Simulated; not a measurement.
# CH₂FNOSi: a spread of methods and bases, part 2 of 2

Gaussian basis; the settings change from run to run.

### Step 7. PBE-QIDH/cc-pVTZ-DK

This run has atoms shaken by 0.08 Å, a point charge of 1.00 e beside it, high accuracy, the search for lower states set to light.

File in.yaml:

```yaml
crystal:
  periodic: [false, false, false]
  atoms:
    - {symbol: O, position_ang: [-0.652292, -0.354207, 1.640135]}
    - {symbol: Si, position_ang: [0.243133, -0.335822, 0.408936]}
    - {symbol: F, position_ang: [1.469892, -1.215020, 0.913206]}
    - {symbol: C, position_ang: [-0.004979, 0.185389, -1.382415]}
    - {symbol: N, position_ang: [0.646525, 1.003590, -0.741763]}
    - {symbol: H, position_ang: [-1.507682, 0.419365, 1.460054]}
    - {symbol: H, position_ang: [-0.292223, 0.048432, -2.292110]}
basis:
  gaussian: {orbitals: cc-pVTZ-DK, point_charges: [{charge: 1.00, position_ang: [6.256, -0.242, 0.919]}]}
hamiltonian: {xc: {name: PBE-QIDH}}
accuracy: high
scf: {lower_state_search: light}
output: {forces: true}
```

Run with:

```sh
$ dft run in.yaml --threads 2 --pin off --events-out ev --progress --plain --max-ram 4352MiB
```

Standard output, cut to the lines that bear on the results:

```text
Functional definition: PBE-QIDH
  name "PBE-QIDH"
  cite "Brémond, Sancho-García, Pérez-Jiménez & Adamo, J. Chem. Phys. 141, 031101 (2014) doi:10.1063/1.4890314"
  cite "Perdew, Burke & Ernzerhof, Phys. Rev. Lett. 77, 3865 (1996) doi:10.1103/PhysRevLett.77.3865"
[...]
3153 factors; integrals over basis functions are off by at most 3.1e-9 eV
[...]
mean field -15201.13693584 eV, -558.6314786914 hartree, gradient 4.0e-8 eV, S^2 0.000000; 0 other end points of the search recorded, 0 dependent functions left out
9 core orbitals not correlated: weight in the atoms' cores, before any rotation towards them, 1.000 or more for the frozen orbitals, at most 0.000 for the correlated occupied ones
reference -15201.13693688 eV, -558.6314787296 hartree; 14, 14 occupied and 159, 159 virtual orbitals, 3153 factors
second order -28.92974501 eV of doubles, -0.00000000 eV of singles
[...]
Total energy: -15210.78018521 eV, -558.9858615695 hartree
Relativity: scalar
Atom 0 at    -0.652292    -0.354207     1.640135 Å, force    -7.133266     4.543110     2.569463 eV/Å
Atom 1 at     0.243133    -0.335822     0.408936 Å, force     2.497948     0.570722    -6.967582 eV/Å
Atom 2 at     1.469892    -1.215020     0.913206 Å, force     0.348488     0.134942    -0.373963 eV/Å
Atom 3 at    -0.004979     0.185389    -1.382415 Å, force    -0.717255    -4.639176     6.495533 eV/Å
Atom 4 at     0.646525     1.003590    -0.741763 Å, force     2.717900     3.418549     3.093409 eV/Å
Atom 5 at    -1.507682     0.419365     1.460054 Å, force     3.970219    -3.871860     1.120263 eV/Å
Atom 6 at    -0.292223     0.048432    -2.292110 Å, force    -1.610226    -0.152277    -5.928209 eV/Å
Dipole moment:    -0.776972     0.061271    -0.072122 e Å
```

Run time: 48 s. Hardware: 2 threads of Arm Neoverse V1, shared host; peak memory 0.94 GiB.

Largest force 8.839 eV/Å, dipole 3.76 D.

### Step 8. B2GP-PLYP/aug-cc-pVDZ

Options: multiplicity 3, density fitting with cc-pVTZ-jkfit, the search for lower states set to light.

File in.yaml:

```yaml
crystal:
  periodic: [false, false, false]
  atoms:
    - {symbol: O, position_ang: [-0.687106, -0.282924, 1.605121]}
    - {symbol: Si, position_ang: [0.334047, -0.267159, 0.351459]}
    - {symbol: F, position_ang: [1.556845, -1.141489, 0.821076]}
    - {symbol: C, position_ang: [0.020465, 0.127805, -1.317462]}
    - {symbol: N, position_ang: [0.589806, 1.109448, -0.670436]}
    - {symbol: H, position_ang: [-1.478537, 0.254107, 1.534029]}
    - {symbol: H, position_ang: [-0.274219, 0.132213, -2.369485]}
basis:
  gaussian: {orbitals: aug-cc-pVDZ, fitting: {mean_field: cc-pVTZ-jkfit}}
magnetization: {spin_polarized: true, initial_magnetization: 2}
hamiltonian: {xc: {name: B2GP-PLYP}}
scf: {lower_state_search: light}
output: {forces: true}
```

Same command.

Standard output, cut to the lines that bear on the results:

```text
Functional definition: B2GP-PLYP
  name "B2GP-PLYP"
  cite "Karton, Tarnopolsky, Lamère, Schatz & Martin, J. Phys. Chem. A 112, 12868 (2008) doi:10.1021/jp801805p"
  cite "Becke, Phys. Rev. A 38, 3098 (1988) doi:10.1103/PhysRevA.38.3098"
  cite "Lee, Yang & Parr, Phys. Rev. B 37, 785 (1988) doi:10.1103/PhysRevB.37.785"
[...]
497 factors; integrals over basis functions are off by at most 2.2e-1 eV
[...]
mean field -15179.26351322 eV, -557.8276452364 hartree, gradient 9.3e-6 eV, S^2 2.022500; 0 other end points of the search recorded, 0 dependent functions left out
9 core orbitals not correlated: weight in the atoms' cores, before any rotation towards them, 1.000 or more for the frozen orbitals, at most 0.000 for the correlated occupied ones
reference -15179.26365852 eV, -557.8276505761 hartree; 15, 13 occupied and 113, 115 virtual orbitals, 497 factors
second order -24.06788493 eV of doubles, -0.00000000 eV of singles
[...]
Total energy: -15187.92809709 eV, -558.1460628208 hartree
Atom 0 at    -0.687106    -0.282924     1.605121 Å, force    -0.502061    -0.240696     0.931162 eV/Å
Atom 1 at     0.334047    -0.267159     0.351459 Å, force    -0.047147     0.341354     0.653370 eV/Å
Atom 2 at     1.556845    -1.141489     0.821076 Å, force     1.016973    -0.887695     0.508739 eV/Å
Atom 3 at     0.020465     0.127805    -1.317462 Å, force    -1.839875    -1.212929    -4.460051 eV/Å
Atom 4 at     0.589806     1.109448    -0.670436 Å, force     1.721102     2.754350     2.194324 eV/Å
Atom 5 at    -1.478537     0.254107     1.534029 Å, force    -0.125356     0.080795    -0.078146 eV/Å
Atom 6 at    -0.274219     0.132213    -2.369485 Å, force    -0.223636    -0.835181     0.250602 eV/Å
Dipole moment:    -0.460111    -0.016730     0.049543 e Å
```

Run time: 16 s. Hardware: 2 threads of Arm Neoverse V1, shared host.

Largest force 4.975 eV/Å, dipole 2.22 D, ⟨S²⟩ 2.022.

### Step 9. revPBE/def2-SVP

in.yaml: that of step 8 with these lines changed.

```diff
@@ -11,6 +11,4 @@
 basis:
-  gaussian: {orbitals: aug-cc-pVDZ, fitting: {mean_field: cc-pVTZ-jkfit}}
-magnetization: {spin_polarized: true, initial_magnetization: 2}
-hamiltonian: {xc: {name: B2GP-PLYP}}
-scf: {lower_state_search: light}
+  gaussian: {orbitals: def2-SVP}
+hamiltonian: {xc: {name: revPBE}}
 output: {forces: true}
```

The command is unchanged.

Standard output, cut to the lines that bear on the results:

```text
Functional definition: revPBE
  name "revPBE"
  cite "Zhang & Yang, Phys. Rev. Lett. 80, 890 (1998) doi:10.1103/PhysRevLett.80.890"
  cite "Perdew, Burke & Ernzerhof, Phys. Rev. Lett. 77, 3865 (1996) doi:10.1103/PhysRevLett.77.3865"
[...]
933 factors; their error is unknown
[...]
mean field -15189.62787000 eV, -558.2085283228 hartree, gradient 4.5e-5 eV, S^2 0.000000; 0 other end points of the search recorded, 0 dependent functions left out
[...]
reference -15189.62790445 eV, -558.2085295890 hartree; 23, 23 occupied and 61, 61 virtual orbitals, 933 factors
Total energy: -15189.62790445 eV, -558.2085295890 hartree
Atom 0 at    -0.687106    -0.282924     1.605121 Å, force    -0.393231    -0.345384     1.205116 eV/Å
Atom 1 at     0.334047    -0.267159     0.351459 Å, force    -0.667644    -0.003158    -0.403593 eV/Å
Atom 2 at     1.556845    -1.141489     0.821076 Å, force     1.554380    -1.065243     0.563439 eV/Å
Atom 3 at     0.020465     0.127805    -1.317462 Å, force    -0.334816    -0.543674    -0.488857 eV/Å
Atom 4 at     0.589806     1.109448    -0.670436 Å, force     0.616067     1.614896    -0.125299 eV/Å
Atom 5 at    -1.478537     0.254107     1.534029 Å, force    -0.563004     0.365601    -0.033445 eV/Å
Atom 6 at    -0.274219     0.132213    -2.369485 Å, force    -0.211752    -0.023037    -0.717362 eV/Å
Dipole moment:    -0.502287    -0.033692    -0.068769 e Å
```

Wall time 1.2 s (2 threads of Arm Neoverse V1, shared host).

Largest force 1.967 eV/Å, dipole 2.44 D.

### Step 10. r2SCAN0/def2-TZVPD

This run has a point charge of 1.00 e beside it, D3(BJ) with three-body dispersion, high accuracy, the search for lower states set to light.

in.yaml: that of step 9 with these lines changed.

```diff
@@ -11,4 +11,5 @@
 basis:
-  gaussian: {orbitals: def2-SVP}
-hamiltonian: {xc: {name: revPBE}}
-output: {forces: true}
+  gaussian: {orbitals: def2-TZVPD, point_charges: [{charge: 1.00, position_ang: [4.287, 0.507, -0.877]}]}
+hamiltonian: {xc: {name: r2SCAN0}, dispersion: d3bjatm}
+accuracy: high
+scf: {lower_state_search: light}
```

The command is unchanged.

Standard output, cut to the lines that bear on the results:

```text
Functional definition: r2SCAN0
  name "r2SCAN0"
  cite "Bursch, Neugebauer, Ehlert & Grimme, J. Chem. Phys. 156, 134105 (2022) doi:10.1063/5.0086040"
  cite "Furness, Kaplan, Ning, Perdew & Sun, J. Phys. Chem. Lett. 11, 8208 (2020) doi:10.1021/acs.jpclett.0c02405"
  cite "Furness, Kaplan, Ning, Perdew & Sun, J. Phys. Chem. Lett. 11, 9248 (2020) doi:10.1021/acs.jpclett.0c03077"
  parent r2scan
[...]
3435 factors; integrals over basis functions are off by at most 3.7e-9 eV
[...]
mean field -15200.95167586 eV, -558.6246705128 hartree, gradient 5.7e-8 eV, S^2 0.000000; 0 other end points of the search recorded, 0 dependent functions left out
reference -15200.95167704 eV, -558.6246705560 hartree; 23, 23 occupied and 192, 192 virtual orbitals, 3435 factors
Total energy: -15200.99260048 eV, -558.6261744647 hartree
```

Wall time 26 s (2 threads of Arm Neoverse V1, shared host); peak memory 1.3 GiB.

### Step 11. The runs in one table

```
                level  charge  multiplicity               geometry  functions  energy (eV)   time
       B97/cc-pVTZ-DK       0             1                relaxed        182   -15223.258  9.5 s
 rPW86-PBE/def2-TZVPP       0             1                relaxed        194   -15227.229  4.2 s
   HSE06/x2c-TZVPPall       0             1                relaxed        194   -15216.005  4.6 s
        B3LYP/cc-pVTZ       0             1                 shaken        182   -15205.487   14 s
    r2SCANh/def2-TZVP       1             2                relaxed        173   -15192.090   12 s
  PBE-QIDH/cc-pVTZ-DK       0             1   shaken, point charge        182   -15210.780   48 s
B2GP-PLYP/aug-cc-pVDZ       0             3                relaxed        137   -15187.928   16 s
      revPBE/def2-SVP       0             1                relaxed         84   -15189.628  1.2 s
   r2SCAN0/def2-TZVPD       0             1  relaxed, point charge        215   -15200.993   26 s
```

### Step 12. Outcome

What follows sums up all 2 parts.

| quantity | value |
| --- | --- |
| runs | 9 |
| quickest | revPBE/def2-SVP, 1.2 s |
| slowest | PBE-QIDH/cc-pVTZ-DK, 48 s |
| spread of total energies, same state and geometry | 37.6 eV |
| dipole, same state and geometry | 2.44 to 2.54 D |

**Reading.** PBE-QIDH/cc-pVTZ-DK took 40 times as long as revPBE/def2-SVP. The jobs differ in tasks and options as well as level. Total energies at one charge and spin differ by 38 eV between levels, so only differences within one level mean anything. Some of these runs are scalar-relativistic and others not, which shifts the totals of all-electron atoms past neon by eV; core potentials, where a basis has them, take the core out of the total altogether. At the PBE0-D4/def2-TZVP geometry and in the same state, runs without warnings or point charges leave forces up to 1.97 eV/Å (revPBE/def2-SVP), against 7.1 eV/Å where the atoms were moved.
